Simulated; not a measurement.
# ZnCo3: magnetic order and moments

The task, for ZnCo3: see how the held total moment moves the results.

Method: DFT PBEsol, scalar-relativistic, plane waves, PAW.

**1. The starting structure**

It takes space group Fm-3m (No. 225, cubic). Conventional cell: a = 5.689 Å, b = 5.689 Å, c = 5.689 Å, α = 90.00°, β = 90.00°, γ = 90.00°. Around Zn (site symmetry m-3m) lie 8 Co at 2.46 Å. Co (site symmetry -43m) is surrounded by 4 Zn at 2.46 Å and 4 Co at 2.46 Å. Co (site symmetry m-3m) has 8 Co at 2.46 Å as nearest neighbours.

Structure file:

```cif
data_structure
_symmetry_space_group_name_H-M 'P 1'
_symmetry_Int_Tables_number 1
_cell_length_a 4.0229
_cell_length_b 4.0229
_cell_length_c 4.0229
_cell_angle_alpha 60.000
_cell_angle_beta 60.000
_cell_angle_gamma 60.000
_cell_volume 46.04
loop_
_atom_site_label
_atom_site_type_symbol
_atom_site_fract_x
_atom_site_fract_y
_atom_site_fract_z
_atom_site_occupancy
Zn1 Zn 0.00000 0.00000 0.00000 1
Co1 Co 0.25000 0.25000 0.25000 1
Co2 Co 0.75000 0.75000 0.75000 1
Co3 Co 0.50000 0.50000 0.50000 1
```

The structure comes from the Materials Project (structure only); it is used as listed.

**2. The base input**

input.yaml reads:

```yaml
crystal:
  lattice:
    - [0.0, 2.844629, 2.844629]
    - [2.844629, 0.0, 2.844629]
    - [2.844629, 2.844629, 0.0]
  atoms:
    - { symbol: Zn, position: [0.0, 0.0, 0.0] }
    - { symbol: Co, position: [0.25, 0.25, 0.25], spin: 1.56 }
    - { symbol: Co, position: [0.75, 0.75, 0.75], spin: 1.56 }
    - { symbol: Co, position: [0.5, 0.5, 0.5], spin: 2.1 }
basis:
  ecutwfc: 420
kpoints:
  mp_grid: { grid: [12, 12, 12] }
hamiltonian:
  xc: pbesol
scf:
  occupations: { method: gaussian, width: 0.1 }
output:
  forces: true
  stress: true
  eigenvalues: true
  populations: true
magnetization:
  spin_polarized: true
```

It was run beforehand and gave: -4639.8953 eV/atom at zero smearing, pressure -8.70 GPa, largest force 0.000 eV/Å, no gap on the mesh, site moments Co +1.41 (×2), Co +1.89 μB, in 15 SCF cycles and 14 s.

**3. Held total moment set to 0 μB**

input.yaml reads:

```yaml
crystal:
  lattice:
    - [0.0, 2.844629, 2.844629]
    - [2.844629, 0.0, 2.844629]
    - [2.844629, 2.844629, 0.0]
  atoms:
    - { symbol: Zn, position: [0.0, 0.0, 0.0] }
    - { symbol: Co, position: [0.25, 0.25, 0.25] }
    - { symbol: Co, position: [0.75, 0.75, 0.75] }
    - { symbol: Co, position: [0.5, 0.5, 0.5] }
basis:
  ecutwfc: 420
kpoints:
  mp_grid: { grid: [12, 12, 12] }
hamiltonian:
  xc: pbesol
scf:
  occupations: { method: gaussian, width: 0.1 }
  lower_state_search: "off"
output:
  forces: true
  stress: true
  eigenvalues: true
magnetization:
  spin_polarized: true
  initial_magnetization: 0.0
  spin_locking: { lock_magnetization: hard }
```

Run with:

```console
> dft run input.yaml --threads 1 --pin off --max-ram 2560MiB --backend cpu --events-out ev --progress --plain --runs-dir out
```

Output, shortened:

```text
Warning: output.stress: scf.convergence.dr2_threshold = 1e-7 eV (the SCF's general default) is looser than the 4e-10 eV advised for a printed stress (1e-10 eV for each atom of the cell: 4). What an SCF threshold leaves in a stress goes as its square root, and in the free energy as the [...]
Warning: RAYON_NUM_THREADS=1 ignored (pool sized by the plan → 1); use --threads N
[...]
Pseudopotentials: kind: paw
Pseudopotential: Zn, paw, valence charge 12, recommended cutoff 420 eV (normal), Zn.paw
Pseudopotential: Co, paw, valence charge 17, recommended cutoff 420 eV (normal), Co.paw
Functional definition: PBEsol
[...]
Crystal: 4 atoms, lattice volume = 46.037 Å³
Basis set: ecut = 420 eV, 893 PW (Γ), exchange–correlation on 54×54×54 points (8 copies of the dense FFT grid, shifted against one another)
Bands: 38, of which v1, the nominal top of the filled ones, is band 32 counted from 1 (31 counted from 0)
Symmetry: 48 space group operations
Space group: Fm-3m (ITA 225), of the structure as read, at distance tolerance 3.6e-5 Å
k-points: 72 of 1728
[...]
SCF iter   1: F=—  HF=-18559.377019 eV  |F-HF|=—  |Δ(HF+E_count)|=         —  Δρ=3.14e-2 (↑3.14e-2 ↓3.14e-2)  dr2=2.00e0  dr2_m=0.00e0  M=0.000 μB ∫|m|=0.000 μB  β_m=0.30  ethr=3.10e-3  ⟨swp⟩=5.2  Hψ=8513  notcnv=0  defer=4
[...]
spin=Collinear: Kerker preconditioning applied to the charge; magnetization (m = ρ↑ − ρ↓) channel mixes plain (no charge-response kernel on spin).
[...]
SCF iter  14: F=-18558.759475 eV  HF=-18558.759475 eV  |F-HF|=3.52e-8  |Δ(HF+E_count)|=   4.97e-8  Δρ=5.72e-6 (↑5.72e-6 ↓5.72e-6)  dr2=4.26e-8  dr2_m=0.00e0  M=0.000 μB ∫|m|=0.000 μB  ethr=1.59e-10  ⟨swp⟩=7.5  Hψ=9811  notcnv=0
[...]
SCF converged after 14 iterations
Stability checked in part: among states of this total moment the steps that led to this state did not find it unstable. No probe was made; neither looks for a lower state of another moment (fixed_total_moment; see scf.lower_state_search)
Magnetization: 0.0000 μB (31.5000 up, 31.5000 down)
Absolute magnetization: 0.0000 μB (∫|ρ↑−ρ↓|)
Spin contamination: 0.0000 ħ² per cell (⟨S²⟩ above its minimum at these occupations)
Per-site moments (μB) at R_I (Å): [(0.0, 1.0162024035660435), (0.0, 1.0162024035660437), (0.0, 1.0162024035660435), (0.0, 1.0162024035660437)]
Free energy (F): -18558.759475 eV
[...]
E sigma→0 (E₀):  -18558.721251 eV
Entropy (-TS):   -0.076449 eV (-19.112 meV/atom)
Fermi energy:    16.362400 (↑ 16.362400, ↓ 16.362400) eV
[...]
--- Forces (eV/Å), atoms counted from 1 ---
  atom   1  Zn    -0.00000000     0.00000000    -0.00000000
  atom   2  Co     0.00000000     0.00000000    -0.00000000
  atom   3  Co     0.00000000    -0.00000000    -0.00000000
  atom   4  Co     0.00000000    -0.00000000     0.00000000
[...]
--- Stress (GPa, compression-positive) ---
      -14.277793      -0.000000       0.000000
       -0.000000     -14.277793       0.000000
       -0.000000      -0.000000     -14.277793
  P = ⅓ Tr σ = -14.2778 GPa (-142.778 kbar)
--- Band table (eV; the first three rows and the last of 144) ---
[...]
```

Run time: 4.6 s. Hardware: 1 thread of Intel Xeon 6975P-C (Granite Rapids), shared host; peak memory 0.55 GiB.

This run gives -4639.6803 eV/atom at zero smearing, pressure -14.28 GPa and no gap on the mesh. The log warns that no starting moments were given.

**4. Held total moment set to 1.5 μB**

input.yaml, as its differences from that of step 3:

```diff
@@ -25,3 +25,3 @@
   spin_polarized: true
-  initial_magnetization: 0.0
+  initial_magnetization: 1.5
   spin_locking: { lock_magnetization: hard }
```

Run with:

```console
> dft run input.yaml --threads 1 --pin off --max-ram 2560MiB --backend cpu --events-out ev --progress --plain --runs-dir out
```

Output, shortened:

```text
[...]
SCF converged after 19 iterations
Stability checked in part: among states of this total moment the steps that led to this state did not find it unstable. No probe was made; neither looks for a lower state of another moment (fixed_total_moment; see scf.lower_state_search)
Magnetization: 1.5000 μB (32.2500 up, 30.7500 down)
Absolute magnetization: 1.8148 μB (∫|ρ↑−ρ↓|, with the PAW one-centre terms)
Spin contamination: 0.0587 ħ² per cell (⟨S²⟩ above its minimum at these occupations)
Per-site moments (μB) at R_I (Å): [(-0.029886510504138205, 1.0162024035660435), (0.478561003944788, 1.0162024035660437), (0.4785610039447881, 1.0162024035660435), (0.6894234137665468, 1.0162024035660437)]
Free energy (F): -18558.928641 eV
[...]
E sigma→0 (E₀):  -18558.901131 eV
Entropy (-TS):   -0.055020 eV (-13.755 meV/atom)
Fermi energy:    16.383979 (↑ 16.178206, ↓ 16.589752) eV
[...]
--- Forces (eV/Å), atoms counted from 1 ---
  atom   1  Zn    -0.00000000     0.00000000     0.00000000
  atom   2  Co    -0.00000000     0.00000000     0.00000000
  atom   3  Co     0.00000000     0.00000000     0.00000000
  atom   4  Co     0.00000000    -0.00000000     0.00000000
[...]
--- Stress (GPa, compression-positive) ---
      -13.720925      -0.000000       0.000000
        0.000000     -13.720925       0.000000
       -0.000000       0.000000     -13.720925
  P = ⅓ Tr σ = -13.7209 GPa (-137.209 kbar)
--- Band table (eV; the first three rows and the last of 144) ---
[...]
```

Run time: 11 s. Hardware: 1 thread of Intel Xeon 6975P-C (Granite Rapids), shared host; peak memory 0.58 GiB.

This run gives -4639.7253 eV/atom at zero smearing, pressure -13.72 GPa and no gap on the mesh. Site moments in spheres: Co +0.48 (×2), Co +0.69 μB; cell moment 1.50 μB.

**5. Held total moment set to 3 μB**

input.yaml, as its differences from that of step 4:

```diff
@@ -25,3 +25,3 @@
   spin_polarized: true
-  initial_magnetization: 1.5
+  initial_magnetization: 3.0
   spin_locking: { lock_magnetization: hard }
```

Run with:

```console
> dft run input.yaml --threads 1 --pin off --max-ram 2560MiB --backend cpu --events-out ev --progress --plain --runs-dir out
```

Output, shortened:

```text
Warning: output.stress: scf.convergence.dr2_threshold = 1e-7 eV (the SCF's general default) is looser than the 4e-10 eV advised for a printed stress (1e-10 eV for each atom of the cell: 4). What an SCF threshold leaves in a stress goes as its square root, and in the free energy as the [...]
Warning: RAYON_NUM_THREADS=1 ignored (pool sized by the plan → 1); use --threads N
[...]
Pseudopotentials: kind: paw
Pseudopotential: Zn, paw, valence charge 12, recommended cutoff 420 eV (normal), Zn.paw
Pseudopotential: Co, paw, valence charge 17, recommended cutoff 420 eV (normal), Co.paw
Functional definition: PBEsol
[...]
Crystal: 4 atoms, lattice volume = 46.037 Å³
Basis set: ecut = 420 eV, 893 PW (Γ), exchange–correlation on 54×54×54 points (8 copies of the dense FFT grid, shifted against one another)
Bands: 40, of which v1, the nominal top of the filled ones, is band 32 counted from 1 (31 counted from 0)
Symmetry: 48 space group operations
Space group: Fm-3m (ITA 225), of the structure as read, at distance tolerance 3.6e-5 Å
[...]
Magnetization: 3.0000 μB (33.0000 up, 30.0000 down)
Absolute magnetization: 3.5426 μB (∫|ρ↑−ρ↓|, with the PAW one-centre terms)
Spin contamination: 0.0754 ħ² per cell (⟨S²⟩ above its minimum at these occupations)
Per-site moments (μB) at R_I (Å): [(-0.04636670688371158, 1.0162024035660435), (0.9241507447787732, 1.0162024035660437), (0.9241507447787729, 1.0162024035660435), (1.4055444772672396, 1.0162024035660437)]
Free energy (F): -18559.317251 eV
[...]
E sigma→0 (E₀):  -18559.298817 eV
Entropy (-TS):   -0.036867 eV (-9.217 meV/atom)
Fermi energy:    16.433897 (↑ 16.142320, ↓ 16.725473) eV
[...]
--- Forces (eV/Å), atoms counted from 1 ---
  atom   1  Zn    -0.00000000     0.00000000     0.00000000
  atom   2  Co    -0.00000000    -0.00000000     0.00000000
  atom   3  Co    -0.00000000    -0.00000000     0.00000000
  atom   4  Co     0.00000000    -0.00000000     0.00000000
[...]
--- Stress (GPa, compression-positive) ---
      -12.039095       0.000000       0.000000
        0.000000     -12.039095       0.000000
       -0.000000      -0.000000     -12.039095
  P = ⅓ Tr σ = -12.0391 GPa (-120.391 kbar)
--- Band table (eV; the first three rows and the last of 144) ---
[...]
```

It took 11 s on 1 thread of Intel Xeon 6975P-C (Granite Rapids), shared host; peak memory 0.58 GiB.

Read-out: -4639.8247 eV/atom at zero smearing, pressure -12.04 GPa and no gap on the mesh. Site moments in spheres: Co +0.92 (×2), Co +1.41 μB; cell moment 3.00 μB.

**6. Held total moment set to 4.5 μB**

input.yaml, as its differences from that of step 5:

```diff
@@ -25,3 +25,3 @@
   spin_polarized: true
-  initial_magnetization: 3.0
+  initial_magnetization: 4.5
   spin_locking: { lock_magnetization: hard }
```

Run with:

```console
> dft run input.yaml --threads 1 --pin off --max-ram 2560MiB --backend cpu --events-out ev --progress --plain --runs-dir out
```

Output, shortened:

```text
Warning: output.stress: scf.convergence.dr2_threshold = 1e-7 eV (the SCF's general default) is looser than the 4e-10 eV advised for a printed stress (1e-10 eV for each atom of the cell: 4). What an SCF threshold leaves in a stress goes as its square root, and in the free energy as the [...]
Warning: RAYON_NUM_THREADS=1 ignored (pool sized by the plan → 1); use --threads N
[...]
Pseudopotentials: kind: paw
Pseudopotential: Zn, paw, valence charge 12, recommended cutoff 420 eV (normal), Zn.paw
Pseudopotential: Co, paw, valence charge 17, recommended cutoff 420 eV (normal), Co.paw
Functional definition: PBEsol
[...]
Crystal: 4 atoms, lattice volume = 46.037 Å³
Basis set: ecut = 420 eV, 893 PW (Γ), exchange–correlation on 54×54×54 points (8 copies of the dense FFT grid, shifted against one another)
Bands: 41, of which v1, the nominal top of the filled ones, is band 32 counted from 1 (31 counted from 0)
Symmetry: 48 space group operations
Space group: Fm-3m (ITA 225), of the structure as read, at distance tolerance 3.6e-5 Å
[...]
Magnetization: 4.5000 μB (33.7500 up, 29.2500 down)
Absolute magnetization: 4.9922 μB (∫|ρ↑−ρ↓|, with the PAW one-centre terms)
Spin contamination: 0.0882 ħ² per cell (⟨S²⟩ above its minimum at these occupations)
Per-site moments (μB) at R_I (Å): [(-0.03333768335652018, 1.0162024035660435), (1.4142419601541891, 1.0162024035660437), (1.4142419601541891, 1.0162024035660435), (1.8924464736645816, 1.0162024035660437)]
Free energy (F): -18559.592581 eV
[...]
E sigma→0 (E₀):  -18559.581282 eV
Entropy (-TS):   -0.022598 eV (-5.650 meV/atom)
Fermi energy:    16.719041 (↑ 16.718522, ↓ 16.719561) eV
[...]
--- Forces (eV/Å), atoms counted from 1 ---
  atom   1  Zn    -0.00000000     0.00000000     0.00000000
  atom   2  Co     0.00000000     0.00000000     0.00000000
  atom   3  Co    -0.00000000     0.00000000    -0.00000000
  atom   4  Co     0.00000000    -0.00000000    -0.00000000
[...]
--- Stress (GPa, compression-positive) ---
       -8.705097      -0.000000       0.000000
       -0.000000      -8.705097       0.000000
        0.000000       0.000000      -8.705097
  P = ⅓ Tr σ = -8.7051 GPa (-87.051 kbar)
--- Band table (eV; the first three rows and the last of 144) ---
[...]
```

It took 12 s on 1 thread of Intel Xeon 6975P-C (Granite Rapids), shared host; peak memory 0.59 GiB.

Read-out: -4639.8953 eV/atom at zero smearing, pressure -8.71 GPa and no gap on the mesh. Site moments in spheres: Co +1.41 (×2), Co +1.89 μB; cell moment 4.50 μB.

(Continued in part 2 of 2.)
